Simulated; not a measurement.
# C₃H₉AlO₂: one molecule under many settings, part 2 of 2

Gaussian basis; the settings change from run to run.

**6. CAM-B3LYP/def2-TZVP**

Set apart from the defaults: atoms shaken by 0.15 Å, D3(BJ) dispersion.

in.yaml reads:

```yaml
crystal:
  periodic: [false, false, false]
  atoms:
    - {symbol: C, position_ang: [-0.466391, -0.528263, 1.424714]}
    - {symbol: C, position_ang: [0.033466, -0.773966, 0.211045]}
    - {symbol: C, position_ang: [1.547120, -1.000333, 0.675315]}
    - {symbol: Al, position_ang: [-0.557419, 0.600148, -1.032013]}
    - {symbol: O, position_ang: [-0.663938, 0.122679, -2.602278]}
    - {symbol: O, position_ang: [-0.285984, 2.396932, -0.737728]}
    - {symbol: H, position_ang: [-0.374251, 0.514278, 2.027154]}
    - {symbol: H, position_ang: [-1.936088, -0.309300, 1.404762]}
    - {symbol: H, position_ang: [-0.589554, -1.009982, 2.462032]}
    - {symbol: H, position_ang: [-0.459149, -1.602747, -0.247991]}
    - {symbol: H, position_ang: [1.750155, 0.065305, 0.885124]}
    - {symbol: H, position_ang: [2.073970, -1.811817, 1.425094]}
    - {symbol: H, position_ang: [2.030861, -1.161838, -0.576634]}
    - {symbol: H, position_ang: [-1.303889, 0.691062, -3.447918]}
    - {symbol: H, position_ang: [-0.555463, 3.302907, -1.300009]}
basis:
  gaussian: {orbitals: def2-TZVP}
hamiltonian: {xc: {name: CAM-B3LYP}, dispersion: d3bj}
output: {forces: true}
```

Command:

```
dft run in.yaml --threads 4 --pin off --events-out ev --progress --plain --max-ram 11315MiB
```

Log, cut to the lines that bear on the results:

```text
Functional definition: CAM-B3LYP
  name "CAM-B3LYP"
  cite "Yanai, Tew & Handy, Chem. Phys. Lett. 393, 51 (2004) doi:10.1016/j.cplett.2004.06.011"
  cite "Iikura, Tsuneda, Yanai & Hirao, J. Chem. Phys. 115, 3540 (2001) doi:10.1063/1.1383587"
  cite "Becke, Phys. Rev. A 38, 3098 (1988) doi:10.1103/PhysRevA.38.3098"
  cite "Lee, Yang & Parr, Phys. Rev. B 37, 785 (1988) doi:10.1103/PhysRevB.37.785"
  cite "Vosko, Wilk & Nusair, Can. J. Phys. 58, 1200 (1980) doi:10.1139/p80-159"
[...]
  # Exact exchange under (alpha + beta erf(omega r))/r, Becke's under what is left of 1/r.
[...]
1497 factors; their error is unknown
438 factors; integrals over basis functions are off by at most 1.8e-5 eV
[...]
mean field -13945.69768943 eV, -512.4949373532 hartree, gradient 2.9e-5 eV, S^2 0.000000; 0 other end points of the search recorded, 0 dependent functions left out
[...]
Atom 5 at    -0.285984     2.396932    -0.737728 Å, force    -1.640492     1.442992    -2.136905 eV/Å
Atom 6 at    -0.374251     0.514278     2.027154 Å, force     0.691269    -1.406902    -2.340401 eV/Å
Atom 7 at    -1.936088    -0.309300     1.404762 Å, force     3.181126    -0.515220    -0.324865 eV/Å
Atom 8 at    -0.589554    -1.009982     2.462032 Å, force     1.075046    -1.356636    -2.177345 eV/Å
Atom 9 at    -0.459149    -1.602747    -0.247991 Å, force     0.103458    -1.213334    -0.250186 eV/Å
Atom 10 at     1.750155     0.065305     0.885124 Å, force     1.035385    -0.914581     0.511292 eV/Å
Atom 11 at     2.073970    -1.811817     1.425094 Å, force    -2.242610     2.016951    -1.899907 eV/Å
Atom 12 at     2.030861    -1.161838    -0.576634 Å, force    -0.420968     0.230399     4.032095 eV/Å
Atom 13 at    -1.303889     0.691062    -3.447918 Å, force     3.339242    -2.809255     4.389066 eV/Å
Atom 14 at    -0.555463     3.302907    -1.300009 Å, force     1.052105    -4.353988     2.300489 eV/Å
Dipole moment:    -0.370355     0.132519    -0.247739 e Å
```

Run time: 3.8 s. Hardware: 4 threads of Intel Xeon 6975P-C, shared host; peak memory 0.87 GiB.

Largest force 15.400 eV/Å, dipole 2.23 D.

**7. MP2/cc-pVDZ**

Options: finite nuclei, a point charge of 1.00 e beside it.

in.yaml reads:

```yaml
crystal:
  periodic: [false, false, false]
  atoms:
    - {symbol: C, position_ang: [-0.769179, -0.406138, 1.527328]}
    - {symbol: C, position_ang: [-0.033358, -0.681634, 0.214985]}
    - {symbol: C, position_ang: [1.472746, -0.804487, 0.463174]}
    - {symbol: Al, position_ang: [-0.419675, 0.673111, -1.140312]}
    - {symbol: O, position_ang: [-0.945800, 0.194234, -2.682652]}
    - {symbol: O, position_ang: [-0.192516, 2.302216, -0.715840]}
    - {symbol: H, position_ang: [-0.487682, 0.563627, 1.948254]}
    - {symbol: H, position_ang: [-1.856299, -0.405513, 1.405335]}
    - {symbol: H, position_ang: [-0.527044, -1.167732, 2.278960]}
    - {symbol: H, position_ang: [-0.390438, -1.637054, -0.189369]}
    - {symbol: H, position_ang: [1.896272, 0.133941, 0.834432]}
    - {symbol: H, position_ang: [1.682840, -1.571289, 1.219088]}
    - {symbol: H, position_ang: [2.025168, -1.080902, -0.439835]}
    - {symbol: H, position_ang: [-1.144289, 0.782714, -3.407765]}
    - {symbol: H, position_ang: [-0.332546, 3.054406, -1.286382]}
basis:
  gaussian: {orbitals: cc-pVDZ, nuclear_model: gaussian, point_charges: [{charge: 1.00, position_ang: [6.280, 0.224, -0.950]}]}
hamiltonian: {xc: {name: HF}}
correlation: {method: mp2}
```

Launched as before.

Log:

```text
Functional definition: HF
  name "HF"
  cite "Fock, Z. Phys. 61, 126 (1930) doi:10.1007/BF01340294"
  parent pbe
  exchange = exact_x
  correlation = 0
1217 factors; integrals over basis functions are off by at most 1.2e-3 eV
mean field evaluation 1: about -13888.1522 eV, gradient 5.4e1 eV
mean field evaluation 2: about -13888.3068 eV, gradient 5.4e1 eV
mean field evaluation 4: about -13894.3917 eV, gradient 3.9e0 eV
mean field evaluation 8: about -13894.4578 eV, gradient 2.3e-1 eV
mean field -13894.45804266 eV, -510.6119150657 hartree, gradient 6.9e-6 eV, S^2 0.000000; 0 other end points of the search recorded, 0 dependent functions left out
10 core orbitals not correlated: weight in the atoms' cores, before any rotation towards them, 1.000 or more for the frozen orbitals, at most 0.000 for the correlated occupied ones
reference -13894.45804266 eV, -510.6119150657 hartree; 18, 18 occupied and 105, 105 virtual orbitals, 1217 factors
second order -23.85243658 eV of doubles, -0.00000000 eV of singles
Total energy: -13918.31047923 eV, -511.4884759422 hartree
```

Wall time 0.85 s (4 threads of Intel Xeon 6975P-C, shared host); peak memory 0.26 GiB.

**8. B97M-V/def2-SVP**

This run has density fitting with cc-pVTZ-jkfit, the search for lower states set to full.

in.yaml: that of step 7 with these lines changed.

```diff
@@ -19,4 +19,5 @@
 basis:
-  gaussian: {orbitals: cc-pVDZ, nuclear_model: gaussian, point_charges: [{charge: 1.00, position_ang: [6.280, 0.224, -0.950]}]}
-hamiltonian: {xc: {name: HF}}
-correlation: {method: mp2}
+  gaussian: {orbitals: def2-SVP, fitting: {mean_field: cc-pVTZ-jkfit}}
+hamiltonian: {xc: {name: B97M-V}}
+scf: {lower_state_search: full}
+output: {forces: true}
```

Same command.

Log, cut to the lines that bear on the results:

```text
Functional definition: B97M-V
  name "B97M-V"
  cite "Mardirossian & Head-Gordon, J. Chem. Phys. 142, 074111 (2015) doi:10.1063/1.4907719"
  cite "Becke, J. Chem. Phys. 107, 8554 (1997) doi:10.1063/1.475007"
  cite "Vydrov & Van Voorhis, J. Chem. Phys. 133, 244103 (2010) doi:10.1063/1.3521275"
  # Of w^i u^j: cxij and so on, Table III.
[...]
  gx(w, u) = cx00 + cx01*u + cx02*u^2 + (cx10 + cx11*u)*w
  gss(w, u) = css00 + css02*u^2 + css10*w + (css32*w^3 + css42*w^4)*u^2
  gos(w, u) = cos00 + cos01*u + cos03*u^3 + cos10*w + cos32*w^3*u^2
[...]
      + integral(e_c_pw_mod_opposite_spin*gos(b97_w_opposite, b97_u_opposite)) + vv10(b, c)
786 factors; integrals over basis functions are off by at most 1.2e-1 eV
[...]
mean field -13941.26746316 eV, -512.3321295405 hartree, gradient 2.2e-5 eV, S^2 0.000000; 0 other end points of the search recorded, 0 dependent functions left out
[...]
Atom 5 at    -0.192516     2.302216    -0.715840 Å, force     0.014910     0.088838     0.039986 eV/Å
Atom 6 at    -0.487682     0.563627     1.948254 Å, force     0.028131     0.125793     0.080179 eV/Å
Atom 7 at    -1.856299    -0.405513     1.405335 Å, force    -0.138976     0.009337    -0.000262 eV/Å
Atom 8 at    -0.527044    -1.167732     2.278960 Å, force     0.011966    -0.085000     0.133920 eV/Å
Atom 9 at    -0.390438    -1.637054    -0.189369 Å, force    -0.053456    -0.146010    -0.062567 eV/Å
Atom 10 at     1.896272     0.133941     0.834432 Å, force     0.079614     0.115580     0.056345 eV/Å
Atom 11 at     1.682840    -1.571289     1.219088 Å, force     0.071223    -0.097705     0.106247 eV/Å
Atom 12 at     2.025168    -1.080902    -0.439835 Å, force     0.088338    -0.030108    -0.103988 eV/Å
Atom 13 at    -1.144289     0.782714    -3.407765 Å, force    -0.021861    -0.005692    -0.068265 eV/Å
Atom 14 at    -0.332546     3.054406    -1.286382 Å, force     0.005101     0.077021     0.002624 eV/Å
Dipole moment:    -0.080009     0.287423    -0.295319 e Å
```

It took 3.9 s on 4 threads of Intel Xeon 6975P-C, shared host; peak memory 0.28 GiB.

Largest force 0.253 eV/Å, dipole 2.02 D.

**9. PBE0-DH/ANO-RCC-VTZP**

in.yaml: that of step 8 with these lines changed.

```diff
@@ -19,5 +19,4 @@
 basis:
-  gaussian: {orbitals: def2-SVP, fitting: {mean_field: cc-pVTZ-jkfit}}
-hamiltonian: {xc: {name: B97M-V}}
-scf: {lower_state_search: full}
+  gaussian: {orbitals: ANO-RCC-VTZP}
+hamiltonian: {xc: {name: PBE0-DH}}
 output: {forces: true}
```

Launched as before.

Log, cut to the lines that bear on the results:

```text
Functional definition: PBE0-DH
  name "PBE0-DH"
  cite "Brémond & Adamo, J. Chem. Phys. 135, 024106 (2011) doi:10.1063/1.3604569"
  cite "Perdew, Burke & Ernzerhof, Phys. Rev. Lett. 77, 3865 (1996) doi:10.1103/PhysRevLett.77.3865"
[...]
1805 factors; integrals over basis functions are off by at most 1.1e-3 eV
[...]
mean field -13955.48511603 eV, -512.8546186467 hartree, gradient 5.2e-6 eV, S^2 0.000000; 0 other end points of the search recorded, 0 dependent functions left out
10 core orbitals not correlated: weight in the atoms' cores, before any rotation towards them, 1.000 or more for the frozen orbitals, at most 0.000 for the correlated occupied ones
reference -13955.48515652 eV, -512.8546201346 hartree; 18, 18 occupied and 282, 282 virtual orbitals, 1805 factors
second order -36.38640274 eV of doubles, -0.00000000 eV of singles
[...]
Atom 5 at    -0.192516     2.302216    -0.715840 Å, force    -0.060136     0.203754    -0.216834 eV/Å
Atom 6 at    -0.487682     0.563627     1.948254 Å, force    -0.033127    -0.131870    -0.063918 eV/Å
Atom 7 at    -1.856299    -0.405513     1.405335 Å, force     0.149779    -0.000822     0.010753 eV/Å
Atom 8 at    -0.527044    -1.167732     2.278960 Å, force    -0.032356     0.107076    -0.112605 eV/Å
Atom 9 at    -0.390438    -1.637054    -0.189369 Å, force     0.052263     0.125066     0.066542 eV/Å
Atom 10 at     1.896272     0.133941     0.834432 Å, force    -0.065334    -0.125077    -0.052049 eV/Å
Atom 11 at     1.682840    -1.571289     1.219088 Å, force    -0.036482     0.109703    -0.109823 eV/Å
Atom 12 at     2.025168    -1.080902    -0.439835 Å, force    -0.080607     0.037840     0.120794 eV/Å
Atom 13 at    -1.144289     0.782714    -3.407765 Å, force     0.058337    -0.198092     0.216067 eV/Å
Atom 14 at    -0.332546     3.054406    -1.286382 Å, force     0.048302    -0.221839     0.189596 eV/Å
Dipole moment:    -0.062821     0.219023    -0.226041 e Å
```

Wall time 35 s (4 threads of Intel Xeon 6975P-C, shared host); peak memory 1.6 GiB.

Largest force 0.304 eV/Å, dipole 1.54 D.

**10. wPBEh/def2-TZVP**

in.yaml: that of step 9 with these lines changed.

```diff
@@ -19,4 +19,3 @@
 basis:
-  gaussian: {orbitals: ANO-RCC-VTZP}
-hamiltonian: {xc: {name: PBE0-DH}}
-output: {forces: true}
+  gaussian: {orbitals: def2-TZVP}
+hamiltonian: {xc: {name: wPBEh}}
```

Launched as before.

Log, cut to the lines that bear on the results:

```text
Functional definition: wPBEh
  name "wPBEh"
  cite "Heyd, Scuseria & Ernzerhof, J. Chem. Phys. 118, 8207 (2003) doi:10.1063/1.1564060"
  cite "Krukau, Vydrov, Izmaylov & Scuseria, J. Chem. Phys. 125, 224106 (2006) doi:10.1063/1.2404663"
  cite "Heyd & Scuseria, J. Chem. Phys. 120, 7274 (2004) doi:10.1063/1.1668634"
  cite "Ernzerhof & Perdew, J. Chem. Phys. 109, 3313 (1998) doi:10.1063/1.476928"
  cite "Perdew, Burke & Ernzerhof, Phys. Rev. Lett. 77, 3865 (1996) doi:10.1103/PhysRevLett.77.3865"
  parent pbe
[...]
1517 factors; their error is unknown
120 factors; integrals over basis functions are off by at most 2.8e-7 eV
[...]
mean field -13944.98797245 eV, -512.4688557351 hartree, gradient 3.1e-5 eV, S^2 0.000000; 0 other end points of the search recorded, 0 dependent functions left out
reference -13944.98802363 eV, -512.4688576159 hartree; 28, 28 occupied and 218, 218 virtual orbitals, 1517 factors
Total energy: -13944.98802363 eV, -512.4688576159 hartree
```

It took 2.3 s on 4 threads of Intel Xeon 6975P-C, shared host; peak memory 0.55 GiB.

**11. All runs side by side**

| level | charge | multiplicity | geometry | functions | energy (eV) | time |
| --- | --- | --- | --- | --- | --- | --- |
| revPBE0/aug-cc-pVTZ | 0 | 3 | scaled | 487 | -13934.157 | 70 s |
| PBE-QIDH/aug-cc-pVTZ | 0 | 1 | relaxed | 487 | -13940.909 | 20 s |
| wB97M-V/def2-SVPD | 0 | 1 | relaxed | 202 | -13941.566 | 7 s |
| LC-wPBE/def2-mTZVPP | -1 | 2 | shaken | 172 | -13946.386 | 4.5 s |
| CAM-B3LYP/def2-TZVP | 0 | 1 | shaken | 246 | -13945.948 | 3.8 s |
| MP2/cc-pVDZ | 0 | 1 | relaxed, point charge | 133 | -13918.310 | 0.85 s |
| B97M-V/def2-SVP | 0 | 1 | relaxed | 133 | -13941.268 | 3.9 s |
| PBE0-DH/ANO-RCC-VTZP | 0 | 1 | relaxed | 310 | -13960.033 | 35 s |
| wPBEh/def2-TZVP | 0 | 1 | relaxed | 246 | -13944.988 | 2.3 s |

**12. Outcome**

This closing draws on all 2 parts.

| quantity | value |
| --- | --- |
| runs | 9 |
| quickest | MP2/cc-pVDZ, 0.85 s |
| slowest | revPBE0/aug-cc-pVTZ, 70 s |
| spread of total energies, same state and geometry | 19.1 eV |
| dipole, same state and geometry | 1.54 to 2.02 D |

What this shows: Run time spans a factor of 82, from MP2/cc-pVDZ to revPBE0/aug-cc-pVTZ. The jobs differ in tasks and options as well as level. Total energies at one charge and spin differ by 19 eV between levels, so only differences within one level mean anything. Some of these runs are scalar-relativistic and others not, which shifts the totals of all-electron atoms past neon by several eV an atom and more; core potentials, where a basis has them, take the core out of the total altogether. At the PBE0-D4/def2-TZVP geometry and in the same state, the sound runs without point charges leave forces up to 0.82 eV/Å (wB97M-V/def2-SVPD), against 15.4 eV/Å where the atoms were moved. At that geometry and state the dipole changes by 31 % between the lowest and highest value.
